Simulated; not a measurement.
# Rh: relaxing cell and atoms

Aim: for Rh, one run (relaxing cell and atoms).

The COD entry's cell or inner coordinates are ideal or old and differ from later refinements, so a difference from it is no clean test against experiment.

Computed with an electronic-structure code (DFT LDA, scalar-relativistic, plane waves, PAW, unless a step's input says otherwise).

**The experiment to reproduce.**

“Strong-coupling superconductivity of SrIr2 and SrRh2: Phonon engineering of metallic Ir and Rh”, 2021, arxiv:2108.03692 quotes, for a bulk crystal of Rh: lattice constant a 3.803 Å.

The runs below are set against these values where they give the same quantity.

### Step 1. The starting structure

It takes space group Fm-3m (No. 225, cubic). Conventional cell: a = 3.796 Å, b = 3.796 Å, c = 3.796 Å, α = 90.00°, β = 90.00°, γ = 90.00°. Around Rh (site symmetry m-3m) lie 12 Rh at 2.68 Å.

Structure file:

```
CELL_PARAMETERS angstrom
0.00000 1.89785 1.89785
1.89785 0.00000 1.89785
1.89785 1.89785 0.00000
ATOMIC_POSITIONS crystal
Rh 0.00000 0.00000 0.00000
```

The structure rests on an entry of the Crystallography Open Database; cell or positions may have been set otherwise for this series.

### Step 2. Relaxing cell and atoms: Rh, no spin

File input.yaml:

```yaml
crystal:
  lattice:
    - [0.0, 1.89785, 1.89785]
    - [1.89785, 0.0, 1.89785]
    - [1.89785, 1.89785, 0.0]
  atoms:
    - { symbol: Rh, position: [0.0, 0.0, 0.0] }
scf:
  occupations: { method: methfessel_paxton, width: 0.1 }
output:
  forces: true
  stress: true
  eigenvalues: true
  write_density: true
  write_potential: true
  elf: true
  volumetric_format: npy
kpoints:
  mp_grid: { grid: [22, 22, 22] }
hamiltonian:
  xc: lda
relax:
  f_tol: 0.01
  adjacent_minimum: "off"
  cell: { stress_tol: 0.05 }
```

On the command line:

```
dft run input.yaml --threads 1 --pin off --max-ram 3072MiB --backend cpu --events-out ev --progress --plain --runs-dir out
```

The log of the run:

```text
Warning: RAYON_NUM_THREADS=1 ignored (pool sized by the plan → 1); use --threads N
Engine: dft, aarch64-unknown-linux-gnu
Pseudopotentials: kind: paw
Pseudopotential: Rh, paw, valence charge 17, recommended cutoff 420 eV (normal), Rh.paw
Functional definition: SPW92
  exchange = slater_x
  correlation = pw_c
Crystal: 1 atoms, lattice volume = 13.671 Å³
Basis set: ecut = 420 eV, 283 PW (Γ)
Bands: 13, of which v1, the nominal top of the filled ones, is band 9 counted from 1 (8 counted from 0)
Symmetry: 48 space group operations
Space group: Fm-3m (ITA 225), of the structure as read, at distance tolerance 2.4e-5 Å
k-points: 328 of 10648
Non-local potential: Rh, projectors of the file, l = 0: 3, l = 1: 2, l = 2: 2, l = 3: 1
PAW form: soft (Blöchl's): semilocal exchange-correlation on the pseudo side does not see the compensation charge
PAW frozen core: Rh, regenerated for the run's functional, and the local potential with it (the file was generated under x = pbe(κ = 0.804, μ = 0.2195149727645171), c = pbe(β = 0.06672455060314922))
PAW one-centre angular grid: Rh, 590 points (default); XC on 64 Gauss nodes
Initial density: superposition of atomic densities (neutral atoms: chi_scale 0, normalization atom), corrected by the library's trained network
Initial wavefunctions: pseudopotential atomic-orbital guess
Functional: x = slater, c = lda
SCF iter   1: F=—  HF=-6278.637407 eV  |F-HF|=—  |Δ(HF+E_count)|=         —  Δρ=1.08e-2  dr2=9.43e-3  ethr=1.77e-3  ⟨swp⟩=4.7  Hψ=23231  notcnv=0
preconditioner: auto → none  [metal: Δε(μ)=0.002 eV  Ē_g=14.032 eV  σ=0.100 eV  W_gap=0.01  n_scr=0 (ndim 8)  ℏωp=30.1 eV  f_vac=0.000  D(μ)=1.43/eV (n_scr^D=14)]
SCF iter   2: F=—  HF=-6278.634977 eV  |F-HF|=—  |Δ(HF+E_count)|=   2.43e-3  S|Δr|=    0.00e0  Δρ=4.88e-3  dr2=1.26e-3  ethr=5.55e-5  ⟨swp⟩=2.5  Hψ=8730  notcnv=0
SCF iter   3: F=—  HF=-6278.634662 eV  |F-HF|=—  |Δ(HF+E_count)|=   3.15e-4  S|Δr|=    0.00e0  Δρ=2.42e-3  dr2=1.41e-4  ethr=7.40e-6  ⟨swp⟩=2.5  Hψ=6431  notcnv=0
SCF iter   4: F=—  HF=-6278.634635 eV  |F-HF|=—  |Δ(HF+E_count)|=   2.66e-5  S|Δr|=    0.00e0  Δρ=1.16e-4  dr2=4.46e-7  ethr=8.29e-7  ⟨swp⟩=2.0  Hψ=4505  notcnv=0
SCF iter   5: F=—  HF=-6278.634637 eV  |F-HF|=—  |Δ(HF+E_count)|=   1.19e-6  S|Δr|=    0.00e0  Δρ=4.34e-5  dr2=5.66e-8  ethr=5.88e-10  ⟨swp⟩=9.3  Hψ=27783  notcnv=0
SCF iter   6: F=-6278.634637 eV  HF=-6278.634637 eV  |F-HF|=5.16e-10  |Δ(HF+E_count)|=   1.73e-8  S|Δr|=    0.00e0  Δρ=5.92e-6  dr2=9.02e-10  ethr=3.33e-10  ⟨swp⟩=4.9  Hψ=21283  notcnv=0
SCF 1 converged in 6 iterations: F = -6278.634637 eV  dr2 = 9.02e-10
relax step   1: F+E_penalty+E_count = -6278.63463656 eV  Δ(F+E_penalty+E_count) = +0.000e0 eV  max|allowed force component| = 0.000e0 eV/Å  Δτ_max = 0.0000 Å  P = -9.797 GPa  Ω = 13.671 Å³  (6 SCF iters, dr2 threshold 1.00e-7 eV, accepted)
Crystal: 1 atoms, lattice volume = 12.833 Å³
Basis set: ecut = 420 eV, 259 PW (Γ)
Initial density: handed on by an earlier stage of this run
Initial wavefunctions: those handed on with the density
iter 1 solved again at ethr=2.14e-5 eV; its pass at ethr=3.10e-3 eV (dr2=3.63e-3 eV) is discarded
SCF iter   1: F=—  HF=-6278.638328 eV  |F-HF|=—  |Δ(HF+E_count)|=         —  Δρ=5.93e-3  dr2=3.49e-3  ethr=2.14e-5  ⟨swp⟩=1.0  Hψ=31049  notcnv=0
preconditioner: auto → none  [metal: Δε(μ)=0.002 eV  Ē_g=14.760 eV  σ=0.100 eV  W_gap=0.02  n_scr=0 (ndim 8)  ℏωp=31.1 eV  f_vac=0.000  D(μ)=1.28/eV (n_scr^D=14)]
SCF iter   2: F=—  HF=-6278.637458 eV  |F-HF|=—  |Δ(HF+E_count)|=   8.71e-4  S|Δr|=    0.00e0  Δρ=2.81e-3  dr2=3.72e-4  ethr=2.05e-5  ⟨swp⟩=2.0  Hψ=5682  notcnv=0
SCF iter   3: F=—  HF=-6278.637388 eV  |F-HF|=—  |Δ(HF+E_count)|=   6.99e-5  S|Δr|=    0.00e0  Δρ=1.19e-3  dr2=5.50e-5  ethr=2.19e-6  ⟨swp⟩=2.8  Hψ=6667  notcnv=0
SCF iter   4: F=—  HF=-6278.637386 eV  |F-HF|=—  |Δ(HF+E_count)|=   1.61e-6  S|Δr|=    0.00e0  Δρ=1.63e-4  dr2=8.51e-7  ethr=3.23e-7  ⟨swp⟩=1.0  Hψ=4264  notcnv=0
SCF iter   5: F=-6278.637387 eV  HF=-6278.637387 eV  |F-HF|=1.41e-9  |Δ(HF+E_count)|=   4.82e-7  S|Δr|=    0.00e0  Δρ=1.18e-5  dr2=2.75e-9  ethr=5.88e-10  ⟨swp⟩=8.5  Hψ=27780  notcnv=0
SCF 2 converged in 5 iterations: F = -6278.637387 eV  dr2 = 2.75e-9
relax step   2: F+E_penalty+E_count = -6278.63738652 eV  Δ(F+E_penalty+E_count) = -2.750e-3 eV  max|allowed force component| = 0.000e0 eV/Å  Δτ_max = 0.0000 Å  P = +10.226 GPa  Ω = 12.833 Å³  energy of the carried Pulay correction = +5.282e-4 eV  (5 SCF iters, dr2 threshold 1.00e-7 eV, accepted)
Crystal: 1 atoms, lattice volume = 13.248 Å³
iter 1 solved again at ethr=4.20e-6 eV; its pass at ethr=3.10e-3 eV (dr2=7.14e-4 eV) is discarded
SCF iter   1: F=—  HF=-6278.649311 eV  |F-HF|=—  |Δ(HF+E_count)|=         —  Δρ=2.89e-3  dr2=8.60e-4  ethr=4.20e-6  ⟨swp⟩=1.3  Hψ=28682  notcnv=0
preconditioner: auto → none  [metal: Δε(μ)=0.008 eV  Ē_g=14.422 eV  σ=0.100 eV  W_gap=0.07  n_scr=0 (ndim 8)  ℏωp=30.6 eV  f_vac=0.000  D(μ)=1.38/eV (n_scr^D=14)]
SCF iter   2: F=—  HF=-6278.649108 eV  |F-HF|=—  |Δ(HF+E_count)|=   2.03e-4  S|Δr|=    0.00e0  Δρ=1.43e-3  dr2=1.02e-4  ethr=4.20e-6  ⟨swp⟩=2.0  Hψ=5704  notcnv=0
SCF iter   3: F=—  HF=-6278.649088 eV  |F-HF|=—  |Δ(HF+E_count)|=   2.01e-5  S|Δr|=    0.00e0  Δρ=5.98e-4  dr2=1.49e-5  ethr=5.98e-7  ⟨swp⟩=2.8  Hψ=6629  notcnv=0
SCF iter   4: F=—  HF=-6278.649090 eV  |F-HF|=—  |Δ(HF+E_count)|=   1.38e-6  S|Δr|=    0.00e0  Δρ=9.26e-5  dr2=2.98e-7  ethr=8.79e-8  ⟨swp⟩=1.0  Hψ=4264  notcnv=0
SCF iter   5: F=-6278.649090 eV  HF=-6278.649090 eV  |F-HF|=6.75e-10  |Δ(HF+E_count)|=   1.43e-7  S|Δr|=    0.00e0  Δρ=7.12e-6  dr2=1.17e-9  ethr=5.88e-10  ⟨swp⟩=7.3  Hψ=22541  notcnv=0
SCF 3 converged in 5 iterations: F = -6278.649090 eV  dr2 = 1.17e-9
relax step   3: F+E_penalty+E_count = -6278.64908986 eV  Δ(F+E_penalty+E_count) = -1.170e-2 eV  max|allowed force component| = 0.000e0 eV/Å  Δτ_max = 0.0000 Å  P = -0.641 GPa  Ω = 13.248 Å³  energy of the carried Pulay correction = +2.627e-4 eV  (5 SCF iters, dr2 threshold 1.00e-7 eV, accepted)
Crystal: 1 atoms, lattice volume = 13.223 Å³
iter 1 solved again at ethr=1.82e-8 eV; its pass at ethr=3.10e-3 eV (dr2=3.09e-6 eV) is discarded
SCF iter   1: F=—  HF=-6278.649160 eV  |F-HF|=—  |Δ(HF+E_count)|=         —  Δρ=1.77e-4  dr2=3.34e-6  ethr=1.82e-8  ⟨swp⟩=2.0  Hψ=27558  notcnv=0
preconditioner: auto → none  [metal: Δε(μ)=0.002 eV  Ē_g=14.432 eV  σ=0.100 eV  W_gap=0.02  n_scr=0 (ndim 8)  ℏωp=30.6 eV  f_vac=0.000  D(μ)=1.37/eV (n_scr^D=14)]
SCF iter   2: F=—  HF=-6278.649159 eV  |F-HF|=—  |Δ(HF+E_count)|=   8.36e-7  S|Δr|=    0.00e0  Δρ=8.62e-5  dr2=3.84e-7  ethr=1.82e-8  ⟨swp⟩=2.0  Hψ=5729  notcnv=0
SCF iter   3: F=-6278.649159 eV  HF=-6278.649159 eV  |F-HF|=4.14e-9  |Δ(HF+E_count)|=   8.56e-8  S|Δr|=    0.00e0  Δρ=3.55e-5  dr2=5.29e-8  ethr=5.88e-10  ⟨swp⟩=8.0  Hψ=26590  notcnv=0
SCF 4 converged in 3 iterations: F = -6278.649159 eV  dr2 = 5.29e-8
relax step   4: F+E_penalty+E_count = -6278.64915932 eV  Δ(F+E_penalty+E_count) = -6.945e-5 eV  max|allowed force component| = 0.000e0 eV/Å  Δτ_max = 0.0000 Å  P = -0.037 GPa  Ω = 13.223 Å³  energy of the carried Pulay correction = +2.786e-4 eV  (3 SCF iters, dr2 threshold 1.00e-7 eV, accepted)
Initial wavefunctions: pseudopotential atomic-orbital guess (no wavefunctions were taken with the density)
iter 1 solved again at ethr=1.24e-8 eV; its pass at ethr=3.10e-3 eV (dr2=2.11e-6 eV) is discarded
SCF iter   1: F=—  HF=-6278.648906 eV  |F-HF|=—  |Δ(HF+E_count)|=         —  Δρ=7.85e-5  dr2=9.87e-8  ethr=1.24e-8  ⟨swp⟩=3.1  Hψ=35571  notcnv=0
preconditioner: auto → none  [metal: Δε(μ)=0.002 eV  Ē_g=14.433 eV  σ=0.100 eV  W_gap=0.02  n_scr=0 (ndim 8)  ℏωp=30.6 eV  f_vac=0.000  D(μ)=1.37/eV (n_scr^D=14)]
SCF iter   2: F=—  HF=-6278.648906 eV  |F-HF|=—  |Δ(HF+E_count)|=   2.28e-8  S|Δr|=    0.00e0  Δρ=3.82e-5  dr2=2.36e-8  ethr=5.80e-10  ⟨swp⟩=1.0  Hψ=4267  notcnv=0
SCF iter   3: F=—  HF=-6278.648906 eV  |F-HF|=—  |Δ(HF+E_count)|=   1.18e-8  S|Δr|=    0.00e0  Δρ=7.35e-6  dr2=6.21e-9  ethr=1.39e-10  ⟨swp⟩=2.4  Hψ=6875  notcnv=0
SCF iter   4: F=—  HF=-6278.648906 eV  |F-HF|=—  |Δ(HF+E_count)|=   2.07e-9  S|Δr|=    0.00e0  Δρ=1.01e-6  dr2=3.76e-11  ethr=3.65e-11  ⟨swp⟩=2.3  Hψ=6186  notcnv=0
SCF iter   5: F=-6278.648906 eV  HF=-6278.648906 eV  |F-HF|=0.00e0  |Δ(HF+E_count)|=  3.64e-12  S|Δr|=    0.00e0  Δρ=1.38e-7  dr2=1.45e-12  ethr=1.00e-12  ⟨swp⟩=4.9  Hψ=15122  notcnv=0
SCF 5 converged in 5 iterations: F = -6278.648906 eV  dr2 = 1.45e-12
relax step   5: F+E_penalty+E_count = -6278.64890563 eV  Δ(F+E_penalty+E_count) = +2.537e-4 eV  max|allowed force component| = 0.000e0 eV/Å  Δτ_max = 0.0000 Å  P = -0.053 GPa  Ω = 13.223 Å³  stress off target by 5.26e-2 GPa  SCF on the basis re-selected at this cell (its energy is not comparable with the rows above)  (5 SCF iters)
basis re-selected at this cell: Δ(F+E_penalty+E_count) = +2.537e-4 eV, ΔP = -0.015 GPa vs the last step (what re-selecting the basis moved, of the pressure what is left beyond the Pulay correction that the steps carried, after the strain that the cell walked since its last selection, with what the two solves' SCF thresholds leave and, on support functions, any second-order correction that the steps lacked; it is no measure of the basis error at this ecutwfc). This SCF's stress stands 5.26e-2 GPa from its target on what of the cell is left free (relax.cell.stress_tol is 5.00e-2 GPa) and its largest allowed force component is 0.00e0 eV/Å (relax.f_tol is 1.00e-2 eV/Å): not within both, so this SCF does not close the relaxation
Crystal: 1 atoms, lattice volume = 13.220 Å³
iter 1 solved again at ethr=1.35e-10 eV; its pass at ethr=3.10e-3 eV (dr2=2.29e-8 eV) is discarded
SCF iter   1: F=—  HF=-6278.648907 eV  |F-HF|=—  |Δ(HF+E_count)|=         —  Δρ=1.55e-5  dr2=2.50e-8  ethr=1.35e-10  ⟨swp⟩=2.0  Hψ=27539  notcnv=0
preconditioner: auto → none  [metal: Δε(μ)=0.002 eV  Ē_g=14.435 eV  σ=0.100 eV  W_gap=0.02  n_scr=0 (ndim 8)  ℏωp=30.6 eV  f_vac=0.000  D(μ)=1.37/eV (n_scr^D=14)]
SCF iter   2: F=-6278.648907 eV  HF=-6278.648907 eV  |F-HF|=1.53e-9  |Δ(HF+E_count)|=   6.08e-9  S|Δr|=    0.00e0  Δρ=7.62e-6  dr2=2.93e-9  ethr=4.06e-11  ⟨swp⟩=5.0  Hψ=21872  notcnv=0
SCF 6 converged in 2 iterations: F = -6278.648907 eV  dr2 = 2.93e-9
relax step   6: F+E_penalty+E_count = -6278.64890737 eV  Δ(F+E_penalty+E_count) = -1.740e-6 eV  max|allowed force component| = 0.000e0 eV/Å  Δτ_max = 0.0000 Å  P = +0.000 GPa  Ω = 13.220 Å³  energy of the carried Pulay correction = +1.383e-6 eV  (2 SCF iters, dr2 threshold 6.91e-9 eV, accepted)
iter 1 solved again at ethr=1.23e-8 eV; its pass at ethr=3.10e-3 eV (dr2=2.09e-6 eV) is discarded
SCF iter   1: F=—  HF=-6278.648907 eV  |F-HF|=—  |Δ(HF+E_count)|=         —  Δρ=7.73e-6  dr2=3.00e-9  ethr=1.23e-8  ⟨swp⟩=3.1  Hψ=35612  notcnv=0
SCF iter   2: F=—  HF=-6278.648907 eV  |F-HF|=—  |Δ(HF+E_count)|=  8.13e-10  S|Δr|=    0.00e0  Δρ=2.52e-6  dr2=4.08e-10  ethr=1.77e-11  ⟨swp⟩=2.3  Hψ=7063  notcnv=0
SCF iter   3: F=—  HF=-6278.648907 eV  |F-HF|=—  |Δ(HF+E_count)|=  3.46e-11  S|Δr|=    0.00e0  Δρ=1.35e-6  dr2=7.08e-11  ethr=2.40e-12  ⟨swp⟩=2.3  Hψ=5585  notcnv=0
SCF iter   4: F=-6278.648907 eV  HF=-6278.648907 eV  |F-HF|=0.00e0  |Δ(HF+E_count)|=  5.46e-12  S|Δr|=    0.00e0  Δρ=8.59e-8  dr2=1.90e-13  ethr=1.00e-12  ⟨swp⟩=3.9  Hψ=17478  notcnv=0
SCF 7 converged in 4 iterations: F = -6278.648907 eV  dr2 = 1.90e-13
relax step   7: F+E_penalty+E_count = -6278.64890737 eV  Δ(F+E_penalty+E_count) = -9.459e-10 eV  max|allowed force component| = 0.000e0 eV/Å  Δτ_max = 0.0000 Å  P = +0.000 GPa  Ω = 13.220 Å³  stress off target by 5.28e-5 GPa  SCF on the basis re-selected at this cell (its energy is not comparable with the rows above)  (4 SCF iters)
basis re-selected at this cell: Δ(F+E_penalty+E_count) = -9.459e-10 eV, ΔP = +0.000 GPa vs the last step (what re-selecting the basis moved, of the pressure what is left beyond the Pulay correction that the steps carried, after the strain that the cell walked since its last selection, with what the two solves' SCF thresholds leave and, on support functions, any second-order correction that the steps lacked; it is no measure of the basis error at this ecutwfc). This SCF's stress stands 5.28e-5 GPa from its target on what of the cell is left free (relax.cell.stress_tol is 5.00e-2 GPa) and its largest allowed force component is 0.00e0 eV/Å (relax.f_tol is 1.00e-2 eV/Å): within both
SCF converged after 4 iterations
Stability not checked: this state was not tested for a lower state beside it, because cold or Methfessel-Paxton smearing, or corrected tetrahedra, fill the levels in a way that the test cannot read (fill_not_monotonic; see scf.lower_state_search)
Free energy (F): -6278.648907 eV
Harris-Foulkes:  -6278.648907 eV  (|F-HF|=0.00e0)
Internal energy: -6278.648589 eV  (E = F + TS)
E sigma→0 (E₀):  -6278.648828 eV
Entropy (-TS):   -0.000318 eV (-0.318 meV/atom)
Fermi energy:    23.216899 eV
--- Per-component energies (eV) ---
  E_band       = -73.174121
  E_kinetic    = 574.772387
  E_local      = -1519.934511  (includes V_loc(G=0)·N_el)
  E_nonlocal   = 360.183360
  E_hartree    = 532.395897
  E_xc         = -221.239095
  E_vxc        = -278.977124  (∫ρ·V_xc dr)
  E_paw        = -3463.832577  (= ΣΔE_a)
  E_vpaw       = -274.010742  (= ΣTr[D̂ρ^β])
  E_aug_tail   = 0.000724  (compensation charges beyond the density's cutoff)
  E_ewald      = -2541.617257
  E_core_change = 0.622482  (= ΣΔE_core)
  E_smearing   = -0.000318  (= −TS)
  E_closure    = -0.000000  (closes the sum)
  Σ components = -6278.648907   (vs F -6278.648907, Δ=0.00e0)
--- Forces (eV/Å), atoms counted from 1 ---
  atom   1  Rh     0.00000000     0.00000000     0.00000000
  max |Σ_I F_I| component: 1.23e-31 eV/Å
--- Stress (GPa, compression-positive) ---
        0.000053      -0.000000      -0.000000
       -0.000000       0.000053      -0.000000
       -0.000000      -0.000000       0.000053
  P = ⅓ Tr σ = 0.0001 GPa (0.001 kbar)
--- Band table (eV; the first three rows and the last of 328) ---
  k-point 0: bands = ["-55.6407", "-23.1136", "-23.1136", "-23.1136", "14.8700", "19.9130", "19.9130", "19.9130", "22.1698", "22.1698", "38.9530", "44.4427", "44.4427"]
  k-point 1: bands = ["-55.6380", "-23.1314", "-23.1160", "-23.1160", "14.9571", "19.8727", "19.9483", "19.9483", "22.1491", "22.1491", "39.0835", "43.9939", "44.5710"]
  k-point 2: bands = ["-55.6300", "-23.1833", "-23.1230", "-23.1230", "15.2109", "19.7653", "20.0455", "20.0455", "22.0984", "22.0984", "39.4501", "42.9569", "44.9510"]
  k-point 327: bands = ["-55.4612", "-23.7049", "-23.6356", "-23.4328", "17.8297", "18.7722", "19.5730", "21.9748", "24.2848", "32.4423", "33.6671", "34.6797", "36.2794"]
--- Relaxed structure (5 steps of the walk, 5 accepted, 2 SCFs on fresh bases) ---
  F+E_penalty+E_count = -6278.64890737 eV   max|allowed force component| = 0.000e0 eV/Å   (the final SCF, on the basis selected at the relaxed cell)
  cell:  # Å, volume = 13.2205 Å³
    - [3.0572232197373535e-34, 1.8767471977502184, 1.8767471977502184]
    - [1.8767471977502184, 1.2993198683883753e-33, 1.8767471977502184]
    - [1.8767471977502184, 1.8767471977502184, 5.350140634540369e-34]
  atoms:
    - { symbol: Rh, position: [0.0, 0.0, 0.0] }
```

It took 28 s on 1 thread of Arm Neoverse V1, shared host; peak memory 0.34 GiB.

The steps of the relaxation:

| step | energy from step 1 (eV/cell) | largest force component (eV/Å) | pressure (GPa) | volume (Å³) |
| --- | --- | --- | --- | --- |
| 1 | 0.0000 | 0.0000 | -9.80 | 13.67 |
| 2 | -0.0027 | 0.0000 | 10.23 | 12.83 |
| 3 | -0.0145 | 0.0000 | -0.64 | 13.25 |
| 4 | -0.0145 | 0.0000 | -0.04 | 13.22 |
| 5 | -0.0143 | 0.0000 | -0.05 | 13.22 |
| 6 | -0.0143 | 0.0000 | 0.00 | 13.22 |
| 7 | -0.0143 | 0.0000 | 0.00 | 13.22 |

Step 1 is the start. Steps 5, 7 each repeat the geometry before them on a plane-wave basis chosen anew, so the energy can jump there without any move.

Lengths and angles in the start's conventional setting:

|  | before | after | change |
| --- | --- | --- | --- |
| a (Å) | 3.796 | 3.753 | -1.1 % |
| b (Å) | 3.796 | 3.753 | -1.1 % |
| c (Å) | 3.796 | 3.753 | -1.1 % |
| volume (Å³/atom) | 13.67 | 13.22 | -3.3 % |
| shortest distance (Å) | 2.684 | 2.654 | -1.1 % |
| space group (0.01 Å) | Fm-3m | Fm-3m | same |

The run keeps the 48 symmetry operations of the start, so it could not have lowered the symmetry.

Axes a, b and c in the maps are those of this run's conventional cell (a, b, c = 3.753, 3.753, 3.753 Å).

Density in a lattice plane of the grid's cell (edges 3.75 and 3.75 Å, at 0.000 of the third edge), which holds Rh.

Ten even steps from ' ' (0.17 e/Å³) to '@' (15.20 e/Å³):
```
%%%%**==::..                          ..::==**%%
**++==--..                              ..--==++
----::..                                  ..::--
......                                      ....
                                                
                    ..........                  
                  ..::------::..                
                ..--==++**++==--..              
              ..::==**%%%%%%**==::..            
              ..--++##@@@@@@##++--..            
              ..::==**%%%%%%**==::..            
                ..--==++**++==--..              
                  ..::------::..                
                    ..........                  
                                                
......                                      ....
----::..                                  ..::--
**++==--..                              ..--==++
%%%%**==::..                          ..::==**%%
@@@@##++--..                          ..--++##@@
```
Columns run along the first of these edges and rows up along the second, over one cell in 24 and 20 even steps from the bottom left corner. Atoms in the plane (fractional): Rh at (0.00, 0.00), Rh at (0.50, 0.50).

ELF in the same plane.

Ten even steps from ' ' (0.18) to '@' (0.78):
```
@@@@@@%%##++::                      ::++##%%@@@@
@@@@@@##++--..                      ..--++##@@@@
%%%%##++--..  ....              ....  ..--++##%%
**++==--..........              ..........--==++
::::..................::::::..................::
        ..........--==++**++==--..........      
        ....  ..--++##%%%%%%##++--..  ....      
            ..--++##@@@@@@@@@@##++--..          
            ::++##%%@@@@@@@@@@%%##++::          
            ::++##@@@@@@@@@@@@@@##++::          
            ::++##%%@@@@@@@@@@%%##++::          
            ..--++##@@@@@@@@@@##++--..          
        ....  ..--++##%%%%%%##++--..  ....      
        ..........--==++**++==--..........      
::::..................::::::..................::
**++==--..........              ..........--==++
%%%%##++--..  ....              ....  ..--++##%%
@@@@@@##++--..                      ..--++##@@@@
@@@@@@%%##++::                      ::++##%%@@@@
@@@@@@@@##++::                      ::++##@@@@@@
```
Columns run along the first of these edges and rows up along the second, over one cell in 24 and 20 even steps from the bottom left corner. Atoms in the plane (fractional): Rh at (0.00, 0.00), Rh at (0.50, 0.50).

Both are smooth fields of the valence electrons: close to the nuclei they are not physical.

### Step 3. Summary of results

```
step  volume (Å³/atom)  pressure (GPa)  energy (eV)  gap on the mesh (eV)  time
   2             13.22             0.0    -6278.649                  0.00  28 s
```

```
                           quantity                                                                      value
relaxed cell, step 2 (conventional)  a = 3.753 Å, b = 3.753 Å, c = 3.753 Å, α = 90.00°, β = 90.00°, γ = 90.00°
```

In words: Against the measured lattice constant a of Rh, 3.803 Å (quoted in “Strong-coupling superconductivity of SrIr2 and SrRh2: Phonon engineering of metallic Ir and Rh”, 2021, arxiv:2108.03692), the calculated 3.753 Å is off by -1.3 %. That is the cell relaxed with LDA, without thermal expansion or zero-point motion.
